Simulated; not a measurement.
# The series with 44 electrons, Os³²⁺ to Ac⁴⁵⁺

What does a rising nuclear charge do to the levels of a fixed set of electrons? The series is run ion by ion, each ion in its NIST ground configuration.

Program: a radial shooting solver on a logarithmic mesh, Libxc functionals. Level of theory: scalar-relativistic Kohn-Sham, r2SCAN, spin-unpolarised, spherical densities, finite nucleus. These are calculated values, not measurements, unless marked.

## 1. What is computed

| Quantity | Value |
| --- | --- |
| electrons | 44 |
| ions | Os³²⁺, Ir³³⁺, Pt³⁴⁺, Au³⁵⁺, Hg³⁶⁺, Tl³⁷⁺, Pb³⁸⁺, Bi³⁹⁺, Po⁴⁰⁺, At⁴¹⁺, Rn⁴²⁺, Fr⁴³⁺, Ra⁴⁴⁺, Ac⁴⁵⁺ |
| configuration | NIST ground configuration of each |

In the logs a row gives level, spin channel, occupation and eigenvalue; Etot, Ekin, Encl (electron-nucleus), Eh (Hartree) and Exc are energies, all in hartree; err is the last residual, it the number of iterations.

## 2. Os³²⁺, [Kr] 4d8

The run's settings:

```text
Z 76
configuration [Kr] 4d8
relativity scalar-relativistic
functional r2scan,r2scan
spin unpolarised
nucleus finite rms 5.4126 fm
c 137.035999084
```

The log of the run:

```text
1s      1   2.0000       -2762.17081519
2s      1   2.0000        -519.36336735
2p      1   6.0000        -457.98064782
3s      1   2.0000        -155.55677439
3p      1   6.0000        -137.42353522
3d      1  10.0000        -117.31473704
4s      1   2.0000         -64.03604730
4p      1   6.0000         -57.52920225
4d      1   8.0000         -49.70071390
Etot -16716.37549979755
Ekin 18581.95684832469
Encl -39349.24654966486
Eh 4340.409292811448
Exc -289.49509126882765
err 5.22404725767056e-06
it 11
```

Highest occupied level: 4d at -1352.4 eV.

Sizes of the orbitals, from the radial functions (bohr):

```tsv
level	occupation	energy (eV)	<r>	outermost maximum (interpolated)	90 % within	nodes
2s	2	-14132.6	0.07490	0.0634	0.116	1
2p	6	-12462.3	0.06730	0.0522	0.110	0
3s	2	-4232.9	0.1927	0.178	0.282	2
3p	6	-3739.5	0.1931	0.177	0.288	1
3d	10	-3192.3	0.1748	0.144	0.270	0
4s	2	-1742.5	0.4033	0.390	0.572	3
4p	6	-1565.4	0.4186	0.404	0.598	2
4d	8	-1352.4	0.4228	0.402	0.617	1
```

Radial density 4πr²ρ:

```tsv
r (bohr)	4πr²ρ (e/bohr)
0.000663	4.602
0.000950	8.031
0.00137	13.90
0.00197	23.11
0.00284	37.27
0.00407	56.17
0.00589	78.58
0.00844	97.45
0.0121	104.7
0.0175	97.75
0.0250	93.69
0.0362	115.5
0.0519	141.1
0.0749	124.1
0.107	111.3
0.154	127.5
0.222	75.91
0.319	51.30
0.461	46.67
0.660	9.875
0.954	0.2750
```

## 3. Ir³³⁺, [Kr] 4d8

The run's settings:

```text
Z 77
configuration [Kr] 4d8
relativity scalar-relativistic
functional r2scan,r2scan
spin unpolarised
nucleus finite rms 5.4032 fm
c 137.035999084
```

The log of the run:

```text
1s      1   2.0000       -2847.41896666
2s      1   2.0000        -538.32271433
2p      1   6.0000        -473.81865686
3s      1   2.0000        -162.28144705
3p      1   6.0000        -143.30236661
3d      1  10.0000        -122.57671072
4s      1   2.0000         -67.24811350
4p      1   6.0000         -60.43247873
4d      1   8.0000         -52.34270143
Etot -17243.669669580668
Ekin 19231.01691182256
Encl -40600.02891804838
Eh 4420.018653113934
Exc -294.67631646878135
err 5.005051750657889e-06
it 11
```

4d is the highest filled level (-1424.3 eV).

## 4. Pt³⁴⁺, [Kr] 4d8

The run's settings:

```text
Z 78
configuration [Kr] 4d8
relativity scalar-relativistic
functional r2scan,r2scan
spin unpolarised
nucleus finite rms 5.427 fm
c 137.035999084
```

The log of the run:

```text
1s      1   2.0000       -2934.36185457
2s      1   2.0000        -557.73881084
2p      1   6.0000        -489.96045947
3s      1   2.0000        -169.17709449
3p      1   6.0000        -149.31252826
3d      1  10.0000        -127.95332536
4s      1   2.0000         -70.54501966
4p      1   6.0000         -63.40681567
4d      1   8.0000         -55.04976015
Etot -17780.7375555539
Ekin 19896.550955161685
Encl -41877.294989497204
Eh 4499.894203386235
Exc -299.8877246046144
err 4.795823189715424e-06
it 11
```

4d is the highest filled level (-1498.0 eV).

## 5. Au³⁵⁺, [Kr] 4d8

The run's settings:

```text
Z 79
configuration [Kr] 4d8
relativity scalar-relativistic
functional r2scan,r2scan
spin unpolarised
nucleus finite rms 5.4371 fm
c 137.035999084
```

The log of the run:

```text
1s      1   2.0000       -3023.04885925
2s      1   2.0000        -577.62367845
2p      1   6.0000        -506.40755929
3s      1   2.0000        -176.24698914
3p      1   6.0000        -155.45461425
3d      1  10.0000        -133.44463878
4s      1   2.0000         -73.92792806
4p      1   6.0000         -66.45247166
4d      1   8.0000         -57.82193205
Etot -18327.737348392122
Ekin 20579.268989714274
Encl -43181.923370936594
Eh 4580.047952274548
Exc -305.130919444351
err 4.59692910217635e-06
it 11
```

The top filled level is 4d, -1573.4 eV.

## 6. Hg³⁶⁺, [Kr] 4d8

The run's settings:

```text
Z 80
configuration [Kr] 4d8
relativity scalar-relativistic
functional r2scan,r2scan
spin unpolarised
nucleus finite rms 5.4648 fm
c 137.035999084
```

The log of the run:

```text
1s      1   2.0000       -3113.49483835
2s      1   2.0000        -597.98450394
2p      1   6.0000        -523.16169912
3s      1   2.0000        -183.49331985
3p      1   6.0000        -161.72929585
3d      1  10.0000        -139.05076627
4s      1   2.0000         -77.39769203
4p      1   6.0000         -69.56973204
4d      1   8.0000         -60.65927844
Etot -18884.743882198276
Ekin 21279.46321790891
Encl -44514.287539937744
Eh 4660.486960684533
Exc -310.4065208539731
err 4.407807839639953e-06
it 11
```

4d is the highest filled level (-1650.6 eV).

## 7. Tl³⁷⁺, [Kr] 4d8

The run's settings:

```text
Z 81
configuration [Kr] 4d8
relativity scalar-relativistic
functional r2scan,r2scan
spin unpolarised
nucleus finite rms 5.4759 fm
c 137.035999084
```

The log of the run:

```text
1s      1   2.0000       -3205.75016059
2s      1   2.0000        -618.83398883
2p      1   6.0000        -540.22446170
3s      1   2.0000        -190.91956984
3p      1   6.0000        -168.13720669
3d      1  10.0000        -144.77178064
4s      1   2.0000         -80.95555782
4p      1   6.0000         -72.75887507
4d      1   8.0000         -63.56185184
Etot -19451.920236167185
Ekin 21997.882982905223
Encl -45875.31021030838
Eh 4741.223148745266
Exc -315.7161575092947
err 4.228706372084202e-06
it 11
```

The top filled level is 4d, -1729.6 eV.

## 8. Pb³⁸⁺, [Kr] 4d8

The run's settings:

```text
Z 82
configuration [Kr] 4d8
relativity scalar-relativistic
functional r2scan,r2scan
spin unpolarised
nucleus finite rms 5.5012 fm
c 137.035999084
```

The log of the run:

```text
1s      1   2.0000       -3299.82983439
2s      1   2.0000        -640.17978278
2p      1   6.0000        -557.59766810
3s      1   2.0000        -198.52807651
3p      1   6.0000        -174.67905532
3d      1  10.0000        -150.60780892
4s      1   2.0000         -84.60243872
4p      1   6.0000         -76.02020422
4d      1   8.0000         -66.52972219
Etot -20029.343861423637
Ekin 22734.83769066276
Encl -47265.384506180184
Eh 4822.263412946662
Exc -321.06045885287335
err 8.162867412665737e-06
it 10
```

4d is the highest filled level (-1810.4 eV).

## 9. Bi³⁹⁺, [Kr] 4d8

The run's settings:

```text
Z 83
configuration [Kr] 4d8
relativity scalar-relativistic
functional r2scan,r2scan
spin unpolarised
nucleus finite rms 5.5211 fm
c 137.035999084
```

The log of the run:

```text
1s      1   2.0000       -3395.78045425
2s      1   2.0000        -662.03456748
2p      1   6.0000        -575.28301611
3s      1   2.0000        -206.32237459
3p      1   6.0000        -181.35552928
3d      1  10.0000        -156.55895190
4s      1   2.0000         -88.33961758
4p      1   6.0000         -79.35402294
4d      1   8.0000         -69.56295731
Etot -20617.17106684322
Ekin 23491.053626668672
Encl -48685.40278035783
Eh 4903.6190404968
Exc -326.44095365086287
err 7.836821480651062e-06
it 10
```

Highest occupied level: 4d at -1892.9 eV.

## 10. Po⁴⁰⁺, [Kr] 4d8

The run's settings:

```text
Z 84
configuration [Kr] 4d8
relativity scalar-relativistic
functional r2scan,r2scan
spin unpolarised
nucleus finite rms 5.5628 fm
c 137.035999084
```

The log of the run:

```text
1s      1   2.0000       -3493.61667420
2s      1   2.0000        -684.40637668
2p      1   6.0000        -593.28241271
3s      1   2.0000        -214.30493089
3p      1   6.0000        -188.16737826
3d      1  10.0000        -162.62535144
4s      1   2.0000         -92.16806109
4p      1   6.0000         -82.76065447
4d      1   8.0000         -72.66163690
Etot -21215.480687749576
Ekin 24266.84749368733
Encl -50135.76668506513
Eh 4985.296777347483
Exc -331.8582737192602
err 7.528354081514768e-06
it 10
```

The top filled level is 4d, -1977.2 eV.

## 11. At⁴¹⁺, [Kr] 4d8

The run's settings:

```text
Z 85
configuration [Kr] 4d8
relativity scalar-relativistic
functional r2scan,r2scan
spin unpolarised
nucleus finite rms 5.5391 fm
c 137.035999084
```

The log of the run:

```text
1s      1   2.0000       -3593.44976381
2s      1   2.0000        -707.31860685
2p      1   6.0000        -611.59727386
3s      1   2.0000        -222.48184329
3p      1   6.0000        -195.11521847
3d      1  10.0000        -168.80702416
4s      1   2.0000         -96.08985059
4p      1   6.0000         -86.24038614
4d      1   8.0000         -75.82580777
Etot -21824.591776939465
Ekin 25063.84951350312
Encl -51618.44216065228
Eh 5067.316640569938
Exc -337.3157703602414
err 7.2379670636747656e-06
it 10
```

Highest occupied level: 4d at -2063.3 eV.

## 12. Rn⁴²⁺, [Kr] 4d8

The run's settings:

```text
Z 86
configuration [Kr] 4d8
relativity scalar-relativistic
functional r2scan,r2scan
spin unpolarised
nucleus finite rms 5.6915 fm
c 137.035999084
```

The log of the run:

```text
1s      1   2.0000       -3695.09522526
2s      1   2.0000        -730.74837522
2p      1   6.0000        -630.23070330
3s      1   2.0000        -230.84834193
3p      1   6.0000        -202.20016851
3d      1  10.0000        -175.10440948
4s      1   2.0000        -100.10375438
4p      1   6.0000         -89.79366074
4d      1   8.0000         -79.05564199
Etot -22444.0922140267
Ekin 25879.67066360985
Encl -53130.61237563893
Eh 5149.658006794563
Exc -342.80850879218457
err 6.960352594674322e-06
it 10
```

Highest occupied level: 4d at -2151.2 eV.

## 13. Fr⁴³⁺, [Kr] 4d8

The run's settings:

```text
Z 87
configuration [Kr] 4d8
relativity scalar-relativistic
functional r2scan,r2scan
spin unpolarised
nucleus finite rms 5.6951 fm
c 137.035999084
```

The log of the run:

```text
1s      1   2.0000       -3798.89933393
2s      1   2.0000        -754.75694888
2p      1   6.0000        -649.18290242
3s      1   2.0000        -239.41950681
3p      1   6.0000        -209.42250324
3d      1  10.0000        -181.51720754
4s      1   2.0000        -104.21462504
4p      1   6.0000         -93.42066880
4d      1   8.0000         -82.35109873
Etot -23074.886582498482
Ekin 26719.200665495227
Encl -54678.113850347334
Eh 5232.373044371973
Exc -348.34644201834647
err 6.7007658629365045e-06
it 10
```

Highest occupied level: 4d at -2240.9 eV.

## 14. Ra⁴⁴⁺, [Kr] 4d8

The run's settings:

```text
Z 88
configuration [Kr] 4d8
relativity scalar-relativistic
functional r2scan,r2scan
spin unpolarised
nucleus finite rms 5.7211 fm
c 137.035999084
```

The log of the run:

```text
1s      1   2.0000       -3904.74272989
2s      1   2.0000        -779.33232342
2p      1   6.0000        -668.45670217
3s      1   2.0000        -248.19317675
3p      1   6.0000        -216.78327663
3d      1  10.0000        -188.04577953
4s      1   2.0000        -108.42204520
4p      1   6.0000         -97.12184040
4d      1   8.0000         -85.71233184
Etot -23716.726923841386
Ekin 27580.966869778546
Encl -56259.217343803
Eh 5315.45003255761
Exc -353.9264823745399
err 6.455069718258843e-06
it 10
```

Highest occupied level: 4d at -2332.4 eV.

## 15. Ac⁴⁵⁺, [Kr] 4d8

The run's settings:

```text
Z 89
configuration [Kr] 4d8
relativity scalar-relativistic
functional r2scan,r2scan
spin unpolarised
nucleus finite rms 5.6697 fm
c 137.035999084
```

The log of the run:

```text
1s      1   2.0000       -4012.79430899
2s      1   2.0000        -804.50905824
2p      1   6.0000        -688.05338625
3s      1   2.0000        -257.17823764
3p      1   6.0000        -224.28309500
3d      1  10.0000        -194.69008917
4s      1   2.0000        -112.72900865
4p      1   6.0000        -100.89747237
4d      1   8.0000         -89.13938081
Etot -24370.083035945256
Ekin 28467.538530426446
Encl -57876.98461762877
Eh 5398.916683899736
Exc -359.5536326426683
err 6.224174652634395e-06
it 10
```

4d is the highest filled level (-2425.6 eV).

## 16. All runs together

```tsv
ion	E (hartree)	ε(3p) (eV)	ε(3d) (eV)	ε(4s) (eV)	ε(4p) (eV)	ε(4d) (eV)	<r>(4d) (bohr)
Os³²⁺	-16716.3755	-3739.5	-3192.3	-1742.5	-1565.4	-1352.4	0.4228
Ir³³⁺	-17243.6697	-3899.5	-3335.5	-1829.9	-1644.5	-1424.3	0.4139
Pt³⁴⁺	-17780.7376	-4063.0	-3481.8	-1919.6	-1725.4	-1498.0	0.4054
Au³⁵⁺	-18327.7373	-4230.1	-3631.2	-2011.7	-1808.3	-1573.4	0.3973
Hg³⁶⁺	-18884.7439	-4400.9	-3783.8	-2106.1	-1893.1	-1650.6	0.3895
Tl³⁷⁺	-19451.9202	-4575.2	-3939.4	-2202.9	-1979.9	-1729.6	0.3820
Pb³⁸⁺	-20029.3439	-4753.3	-4098.2	-2302.1	-2068.6	-1810.4	0.3747
Bi³⁹⁺	-20617.1711	-4934.9	-4260.2	-2403.8	-2159.3	-1892.9	0.3678
Po⁴⁰⁺	-21215.4807	-5120.3	-4425.3	-2508.0	-2252.0	-1977.2	0.3610
At⁴¹⁺	-21824.5918	-5309.4	-4593.5	-2614.7	-2346.7	-2063.3	0.3546
Rn⁴²⁺	-22444.0922	-5502.1	-4764.8	-2724.0	-2443.4	-2151.2	0.3483
Fr⁴³⁺	-23074.8866	-5698.7	-4939.3	-2835.8	-2542.1	-2240.9	0.3423
Ra⁴⁴⁺	-23716.7269	-5899.0	-5117.0	-2950.3	-2642.8	-2332.4	0.3365
Ac⁴⁵⁺	-24370.0830	-6103.1	-5297.8	-3067.5	-2745.6	-2425.6	0.3308
```

**Reading.** Between Os³²⁺ and Ac⁴⁵⁺, 4d binds 1.79 times more strongly and its mean radius falls by a factor 1.28. The order of these tabulated levels, which need not hold every outer shell, does not change along the series.

Cost: 14 timed runs behind this took 0.11 to 0.12 s of wall time each (median 0.11 s), on one thread (processor not recorded).
